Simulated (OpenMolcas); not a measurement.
# Rh⁴⁺ among point charges: CASSCF and CASPT2 levels and susceptibility

Aim: the splitting of the states of Rh⁴⁺ in the field of 2 point charges, its lowest levels with spin-orbit coupling and its magnetic susceptibility.

Method: state-averaged CASSCF and CASPT2, spin-orbit coupling by RASSI with atomic mean-field integrals. Code: OpenMolcas 26.06.

### Step 1. Starting point

| Item | Value |
| --- | --- |
| Species | Rh⁴⁺ (rhodium, Z = 45, 41 electrons) |
| Basis | ANO-RCC-VDZP [6s5p3d1f], 43 functions |
| Scalar Hamiltonian | DKH2, point nucleus |
| Inactive shells | 1s 2s 2p 3s 3p 3d 4s 4p |
| Active space | 5 electrons in 5 orbitals (4d) |
| Some configurations of this space | 4d⁵ |
| Orbitals | optimised for each spin and parity, averaged over all roots |

Outer shells as boxes (Hund's rule):

4d5
```
4d [↑ ][↑ ][↑ ][↑ ][↑ ]
```

The ion sits among 2 point charges of -2.5 e arranged as a linear pair (D∞h), 2.02 Å from the ion.

The work runs as a chain of OpenMolcas steps in one folder; each step below is one input file. Labels, J, g values, rates, χT and fits are worked out afterwards by a script from the matrices that RASSI stores. The input lists half of the charges; inversion (Group=XYZ) makes the rest.

### Step 2. Basis and integrals

Input file a.inp:

```
&GATEWAY
Coord
1

Rh 0.0 0.0 0.0
Basis=ANO-RCC-VDZP
Group=XYZ
NoMove
AngMom=0.0 0.0 0.0
AMFI
XField
1 Angstrom 0
0.000000 0.000000 2.020000 -2.500000
&SEWARD
```

Launch:

```sh
$ OMP_NUM_THREADS=1 MOLCAS_MEM=1689 MOLCAS_PROJECT=a pymolcas a.inp > a.log
```

Log:

```text
Basis set label: RH.ANO-RCC...6S5P3D1F.

      Electronic valence basis set:
      ------------------
      Associated Effective Charge  45.000000 au
      Associated Actual Charge     45.000000 au
      Nuclear Model: Point charge

      Shell  nPrim  nBasis  Cartesian Spherical Contaminant
         s      21       6        X
         p      18       5        X
         d      13       3                 X
         f       6       1                 X
                  Relativistic Douglas-Kroll-Hess integrals:
                    - DKH order of Hamiltonian: 2
                    - DKH order of Properties : 0
                  Atomic mean-field integrals
```

### Step 3. CASSCF: sextets of even parity, 1 root

Input file a.inp:

```
&RASSCF
FileOrb=start.orb
Symmetry=1
Spin=6
nActEl=5 0 0
Inactive=9 9
Ras2=5 0
CIRoot=1 1 1
SDav=1
CIMx=300
Iter=120 100
PrWF=0.3
OrbListing=Nothing
MaxOrb=0
>>> COPY $Project.JobIph JOB001
```

start.orb holds the contracted functions of the basis, ordered by shell, or the orbitals of the step before.

Log:

```text
Wave function specifications:
      -----------------------------

      Number of closed shell electrons          36
      Number of electrons in active shells       5
      Max number of holes in RAS1 space          0
      Max nr of electrons in RAS3 space          0
      Number of inactive orbitals               18
      Number of active orbitals                  5
      Number of secondary orbitals              20
      Spin quantum number                      2.5
      State symmetry                             1
Orbital specifications:
      -----------------------

      Symmetry species                           1   2
                                                ag  au
      Frozen orbitals                            0   0
      Inactive orbitals                          9   9
      Active orbitals                            5   0
      RAS1 orbitals                              0   0
      RAS2 orbitals                              5   0
      RAS3 orbitals                              0   0
      Secondary orbitals                         7  13
      Deleted orbitals                           0   0
      Number of basis functions                 21  22
      Number of CSFs                             1
      Number of root(s) required                 1
      Iter CI   SX   CI       RASSCF       Energy    max ROT     max BLB   max BLB  Level Ln srch  Step   QN
          iter iter root      energy       change     param      element    value   shift minimum  type update
 Nr of preliminary CI iterations:   1
      Total energies have been shifted. Add                -4000.00 au
        1   1    8    1  -781.67545860    0.00E+00   2.34E-01*  12  19 1  5.42E-01*  0.00   0.00    SX    NO
        2   1    7    1  -782.20719528   -5.32E-01*  6.26E-02    8  14 2  1.70E-01*  0.00   0.00    SX    NO
        3   1    6    1  -782.22203563   -1.48E-02*  1.21E-02    9  15 2 -2.01E-02*  0.00   0.00    SX    NO
        4   1    6    1  -782.22282741   -7.92E-04*  4.70E-03    8  14 2  1.18E-02*  0.00   0.00    SX    NO
        5   1    6    1  -782.22294270   -1.15E-04*  1.46E-03    9  15 2 -4.18E-03*  0.00   0.71    QN   YES
        6   1    5    1  -782.22296575   -2.31E-05* -2.45E-05    9  15 2 -4.85E-05   0.00   1.01    QN   YES
        7   1    4    1  -782.22296576   -7.08E-09   6.72E-06    7  13 2  1.21E-05   0.00   1.04    QN   YES
      Convergence after  7 iterations
        8   1    4    1  -782.22296576   -1.31E-10   6.72E-06   12  16 1  1.57E-06   0.00   1.04    QN   YES
      Natural orbitals and occupation numbers for root  1
      sym 1:   1.000000   1.000000   1.000000   1.000000   1.000000
::    RASSCF root number  1 Total energy:  -4782.22296576
```

### Step 4. CASSCF: quartets of even parity, 24 roots

Input file a.inp:

```
&RASSCF
FileOrb=start.orb
Symmetry=1
Spin=4
nActEl=5 0 0
Inactive=9 9
Ras2=5 0
CIRoot=24 24 1
SDav=24
CIMx=300
Iter=120 100
PrWF=0.3
OrbListing=Nothing
MaxOrb=0
>>> COPY $Project.JobIph JOB002
```

Log (excerpt; [...] marks lines left out):

```text
[...]
      Number of active orbitals                  5
[...]
      Spin quantum number                      1.5
[...]
      Active orbitals                            5   0
[...]
      Number of CSFs                            24
      Number of root(s) required                24
[...]
      Convergence after  7 iterations
[...]
      Natural orbitals and occupation numbers for root  1
      sym 1:   1.000000   1.000000   0.107090   1.000000   1.892910
      Natural orbitals and occupation numbers for root  2
      sym 1:   1.892910   1.000000   0.107090   1.000000   1.000000
      Natural orbitals and occupation numbers for root  3
      sym 1:   1.406019   0.593981   1.000000   0.593981   1.406019
::    RASSCF root number  1 Total energy:  -4782.13632545
::    RASSCF root number  2 Total energy:  -4782.13632545
::    RASSCF root number  3 Total energy:  -4782.11783211
[...]
::    RASSCF root number 21 Total energy:  -4781.96287175
::    RASSCF root number 22 Total energy:  -4781.96287175
::    RASSCF root number 23 Total energy:  -4781.93105332
::    RASSCF root number 24 Total energy:  -4781.93105332
```

### Step 5. Reference wave functions, doublets of even parity, 75 roots

Input file a.inp:

```
&RASSCF
FileOrb=start.orb
Symmetry=1
Spin=2
nActEl=5 0 0
Inactive=9 9
Ras2=5 0
CIRoot=75 75 1
SDav=75
CIMx=300
Iter=120 100
PrWF=0.3
OrbListing=Nothing
MaxOrb=0
>>> COPY $Project.JobIph JOB003
```

Log (excerpt; [...] marks lines left out):

```text
[...]
      Number of active orbitals                  5
[...]
      Spin quantum number                      0.5
[...]
      Active orbitals                            5   0
[...]
      Number of CSFs                            75
      Number of root(s) required                75
[...]
      Convergence after  7 iterations
[...]
      Natural orbitals and occupation numbers for root  1
      sym 1:   1.410956   1.000000   0.178089   1.000000   1.410956
      Natural orbitals and occupation numbers for root  2
      sym 1:   1.410956   1.000000   0.178089   1.000000   1.410956
      Natural orbitals and occupation numbers for root  3
      sym 1:   1.587703   1.054015   0.278832   0.462375   1.617076
::    RASSCF root number  1 Total energy:  -4782.06415902
::    RASSCF root number  2 Total energy:  -4782.06415902
::    RASSCF root number  3 Total energy:  -4782.06385467
[...]
::    RASSCF root number 27 Total energy:  -4782.01505506
::    RASSCF root number 28 Total energy:  -4782.01340980
::    RASSCF root number 29 Total energy:  -4782.01340980
::    RASSCF root number 30 Total energy:  -4782.00551249
```

### Step 6. RASSI: spin-orbit coupling between the states

Input file a.inp:

```
&RASSI
NrOfJobIphs=3 1 24 75
1
1 2 3 4 5 6 7 8 9 10 11 12 13 14 15 16 17 18 19 20 21 22 23 24
1 2 3 4 5 6 7 8 9 10 11 12 13 14 15 16 17 18 19 20 21 22 23 24 25 26 27
28 29 30 31 32 33 34 35 36 37 38 39 40 41 42 43 44 45 46 47 48 49 50 51
52 53 54 55 56 57 58 59 60 61 62 63 64 65 66 67 68 69 70 71 72 73 74 75
IphNames
JOB001
JOB002
JOB003
EJob
SpinOrbit
DIPRint=1.0
SOCoupling=1000.0
Subsets=2
Property=9
'ANGMOM' 1 'ANGMOM' 2 'ANGMOM' 3 'MLTPL  1' 1 'MLTPL  1' 2 'MLTPL  1' 3
'AMFI' 1 'AMFI' 2 'AMFI' 3
SOProperty=3
'ANGMOM' 1 'ANGMOM' 2 'ANGMOM' 3
```

Launch:

```sh
$ OMP_NUM_THREADS=1 MOLCAS_MEM=1689 MOLCAS_PROJECT=a pymolcas a.inp > a.log
```

Log:

```text
SPIN-FREE ENERGIES:
  (Shifted by EMIN (a.u.) =      -4782.2229657593)

 SF State       Relative EMIN(au)   Rel lowest level(eV)    D:o, cm**(-1)      L_eff

     1             0.0000000000        0.0000000000              0.0000         0.0
     2             0.0866403103        2.3576029475          19015.3502         3.3
     3             0.0866403103        2.3576029475          19015.3502         3.3
     4             0.1051336454        2.8608322333          23074.1681         3.8
     5             0.1051336454        2.8608322333          23074.1681         3.8
     6             0.1115538265        3.0355342610          24483.2350         2.1
     7             0.1115538265        3.0355342610          24483.2350         2.1
     8             0.1238856773        3.3711010156          27189.7634         3.6
     9             0.1238856773        3.3711010156          27189.7634         3.6
    10             0.1367024980        3.7198644731          30002.7303         4.0
    11             0.1367024980        3.7198644731          30002.7303         4.0
    12             0.1373260806        3.7368330213          30139.5909         4.0
    13             0.1533707281        4.1734301222          33660.9840         3.0
    14             0.1533707281        4.1734301222          33660.9840         3.0
    26             0.1588067437        4.3213516404          34854.0515         5.0
    27             0.1588067437        4.3213516404          34854.0515         5.0
    28             0.1591110905        4.3296333384          34920.8479         4.7
    29             0.1591110905        4.3296333384          34920.8479         4.7
    15             0.1595554620        4.3417253034          35018.3762         1.0
    30             0.1645690381        4.4781516601          36118.7290         5.4
    16             0.1694466387        4.6108779335          37189.2386         2.0
    31             0.1702747163        4.6334110743          37370.9806         4.1
    32             0.1702747163        4.6334110743          37370.9806         4.1
    33             0.1729252428        4.7055355724          37952.7039         5.3
    34             0.1729252428        4.7055355724          37952.7039         5.3
    35             0.1746284518        4.7518822526          38326.5151         3.5
    36             0.1749950391        4.7618575988          38406.9717         5.3
    37             0.1749950391        4.7618575988          38406.9717         5.3
    38             0.1806397627        4.9154583546          39645.8453         5.8
    39             0.1806397627        4.9154583546          39645.8453         5.8
    40             0.1829932846        4.9795009469          40162.3837         4.6
    41             0.1829932846        4.9795009469          40162.3837         4.6
    42             0.1833923123        4.9903590439          40249.9601         2.5
    43             0.1903748209        5.1803627825          41782.4436         3.9
    44             0.1903748209        5.1803627825          41782.4436         3.9
    45             0.1971783910        5.3654973581          43275.6547         6.0
    46             0.1971783910        5.3654973581          43275.6547         6.0
    47             0.1976269934        5.3777044494          43374.1115         2.8
    48             0.1976269934        5.3777044494          43374.1115         2.8
    17             0.2016609352        5.4874735990          44259.4594         2.0
Eigenvalues of complex Hamiltonian:
   -----------------------------------
  (Shifted by EMIN (a.u.) =      -4782.2229657593)

 SO State       Relative EMIN(au)   Rel lowest level(eV)    D:o, cm**(-1)     J-value

     1            -0.0019243544        0.0000000000              0.0000         1.2
     2            -0.0019243544        0.0000000000              0.0000         1.2
     3            -0.0017635435        0.0043758895             35.2939         2.1
     4            -0.0017635435        0.0043758895             35.2939         2.1
     5            -0.0016860645        0.0064842004             52.2986         2.5
     6            -0.0016860645        0.0064842004             52.2986         2.5
     7             0.0785616858        2.1901367275          17664.6440         2.6
     8             0.0785616858        2.1901367275          17664.6440         2.6
     9             0.0801061639        2.2321641193          18003.6178         2.5
    10             0.0801061639        2.2321641193          18003.6178         2.5
    11             0.0846260122        2.3551554569          18995.6098         2.7
    12             0.0846260122        2.3551554569          18995.6098         2.7
    13             0.0901835604        2.5063840462          20215.3506         2.8
    14             0.0901835604        2.5063840462          20215.3506         2.8
    15             0.1003556883        2.7831817484          22447.8747         2.7
    16             0.1003556883        2.7831817484          22447.8747         2.7
    17             0.1020359054        2.8289027844          22816.6397         2.6
    18             0.1020359054        2.8289027844          22816.6397         2.6
    19             0.1028286151        2.8504735145          22990.6194         3.3
    20             0.1028286151        2.8504735145          22990.6194         3.3
    21             0.1047149620        2.9018036292          23404.6247         3.5
    22             0.1047149620        2.9018036292          23404.6247         3.5
    23             0.1066873391        2.9554747439          23837.5114         3.1
    24             0.1066873391        2.9554747439          23837.5114         3.1
    25             0.1087134829        3.0106089249          24282.1986         3.1
    26             0.1087134829        3.0106089249          24282.1986         3.1
    27             0.1138664454        3.1508281772          25413.1431         2.8
    28             0.1138664454        3.1508281772          25413.1431         2.8
    29             0.1187489973        3.2836891837          26484.7394         2.5
    30             0.1187489973        3.2836891837          26484.7394         2.5
    31             0.1198565836        3.3138281412          26727.8265         3.3
    32             0.1198565836        3.3138281412          26727.8265         3.3
    33             0.1199479684        3.3163148483          26747.8831         3.5
    34             0.1199479684        3.3163148483          26747.8831         3.5
    35             0.1220358875        3.3731300236          27206.1284         3.5
    36             0.1220358875        3.3731300236          27206.1284         3.5
    37             0.1247905397        3.4480879264          27810.7047         3.6
    38             0.1247905397        3.4480879264          27810.7047         3.6
    39             0.1337649180        3.6922932023          29780.3531         2.2
    40             0.1337649180        3.6922932023          29780.3531         2.2
    41             0.1347505134        3.7191126190          29996.6662         1.9
Weights of the five most important spin-orbit-free states for each spin-orbit state.

 SO State  Total energy (au)           Spin-free states, spin, and weights
 -------------------------------------------------------------------------------------------------------
    1        -0.001924       1 2.5  0.9850    7 1.5  0.0045    6 1.5  0.0045   18 1.5  0.0015   17 1.5  0.0015
    2        -0.001924       1 2.5  0.9850    7 1.5  0.0045    6 1.5  0.0045   18 1.5  0.0015   17 1.5  0.0015
    3        -0.001764       1 2.5  0.9878   15 1.5  0.0039    6 1.5  0.0022    7 1.5  0.0022   17 1.5  0.0010
    4        -0.001764       1 2.5  0.9878   15 1.5  0.0039    6 1.5  0.0022    7 1.5  0.0022   17 1.5  0.0010
    5        -0.001686       1 2.5  0.9891   15 1.5  0.0059    6 1.5  0.0012    7 1.5  0.0012   17 1.5  0.0007
    6        -0.001686       1 2.5  0.9891   15 1.5  0.0059    7 1.5  0.0012    6 1.5  0.0012   18 1.5  0.0007
    7         0.078562       3 1.5  0.4812    2 1.5  0.4812    4 1.5  0.0139    5 1.5  0.0139   49 0.5  0.0025
    8         0.078562       3 1.5  0.4812    2 1.5  0.4812    4 1.5  0.0139    5 1.5  0.0139   49 0.5  0.0025
    9         0.080106       3 1.5  0.4261    2 1.5  0.4261    7 1.5  0.0387    6 1.5  0.0387    5 1.5  0.0200
   10         0.080106       2 1.5  0.4261    3 1.5  0.4261    7 1.5  0.0387    6 1.5  0.0387    4 1.5  0.0200
   11         0.084626       2 1.5  0.4387    3 1.5  0.4387    7 1.5  0.0330    6 1.5  0.0330    5 1.5  0.0175
   12         0.084626       3 1.5  0.4387    2 1.5  0.4387    7 1.5  0.0330    6 1.5  0.0330    4 1.5  0.0175
```

These steps took 25 s in all on 1 thread of Arm Neoverse V1, shared host.

States without spin-orbit coupling:

```csv
state,degeneracy,E (cm-1),free-ion L (%)
6Sigma,1,0,S (100)
4Delta,2,19015,G (46)
4Phi,2,23074,G (79)
4Pi,2,24483,D (46)
4Pi,2,27190,G (76)
4Gamma,2,30003,G (100)
4Sigma,1,30140,G (100)
4Delta,2,33661,D (54)
2Gamma,2,34854,G (38)
2Pi,2,34921,I (42)
4Sigma,1,35018,P (100)
2Sigma,1,36119,I (71)
4Sigma,1,37189,D (100)
2Delta,2,37371,G (27)
2Phi,2,37953,I (55)
2Sigma,1,38327,F (72)
2Delta,2,38407,I (66)
2H,2,39646,I (79)
2Pi,2,40162,I (34)
2Sigma,1,40250,D (56)
2Phi,2,41782,F (70)
2I,2,43276,I (100)
2Pi,2,43374,D (58)
4Pi,2,44259,P (47)
```

With spin-orbit coupling:

| E (cm-1) | Degeneracy | 2S+1 | g |
| --- | --- | --- | --- |
| 0.0 | 2 | 6 | 0.00 0.00 9.98 |
| 35.3 | 2 | 6 | 0.00 0.00 5.99 |
| 52.3 | 2 | 6 | 2.00 5.99 5.99 |
| 17665 | 2 | 4 | 0.00 0.00 9.93 |
| 18004 | 2 | 4 | 0.00 0.00 6.08 |
| 18996 | 2 | 4 | 0.00 0.00 2.08 |
| 20215 | 2 | 4 | 0.04 0.04 1.88 |
| 22448 | 2 | 4 | 0.00 0.00 11.94 |
| 22817 | 2 | 4 | 0.00 0.00 7.77 |
| 22991 | 2 | 4 | 0.00 0.00 8.04 |
| 23405 | 2 | 4 | 0.00 0.00 4.13 |
| 23838 | 2 | 4 | 0.00 0.00 0.23 |
| 24282 | 2 | 4 | 0.00 0.00 3.76 |
| 25413 | 2 | 4 | 0.04 0.42 0.42 |
| 26485 | 2 | 4 | 0.86 0.86 3.75 |
| 26728 | 2 | 4 | 0.00 0.00 7.92 |
| 26748 | 2 | 4 | 0.00 0.00 3.95 |
| 27206 | 2 | 4 | 0.27 1.40 1.40 |
| 27811 | 2 | 4 | 1.27 1.27 3.72 |
| 29780 | 2 | 4 | 0.00 0.00 2.14 |
| 29997 | 2 | 4 | 0.00 0.00 13.94 |
| 30121 | 2 | 4 | 1.98 3.49 3.49 |
| 30141 | 2 | 4 | 0.00 0.00 5.94 |
| 30151 | 2 | 4 | 0.00 0.00 6.05 |

The table of states holds 24 of 58 computed; the rest, higher up, is left out. Principal g values are given for doublets only; a zero marks a field direction without first-order Zeeman splitting.

Powder χT (cm³ K/mol): 3.21 at 2 K, 3.36 at 5 K, 3.60 at 10 K, 3.94 at 20 K, 4.26 at 50 K, 4.34 at 100 K, 4.35 at 150 K, 4.36 at 200 K, 4.36 at 250 K, 4.36 at 300 K.

Orbitals of the lowest block (energies include the constant potential of the surroundings):

```
shell     space  energy (hartree)  mean occupation  ⟨r²⟩ (bohr²)
   1s  inactive         -858.1051            2.000       0.00140
   2s  inactive         -128.0083            2.000        0.0236
   2p  inactive         -114.6156            6.000        0.0187
   3s  inactive          -24.7246            2.000         0.173
   3p  inactive          -20.1942            6.000         0.175
   3d  inactive          -12.9280           10.000         0.163
   4s  inactive           -4.3317            2.000          1.09
   4p  inactive           -2.9199            6.000          1.28
   4d      RAS2                              5.000          2.03
```

(Continued in part 2 of 2.)
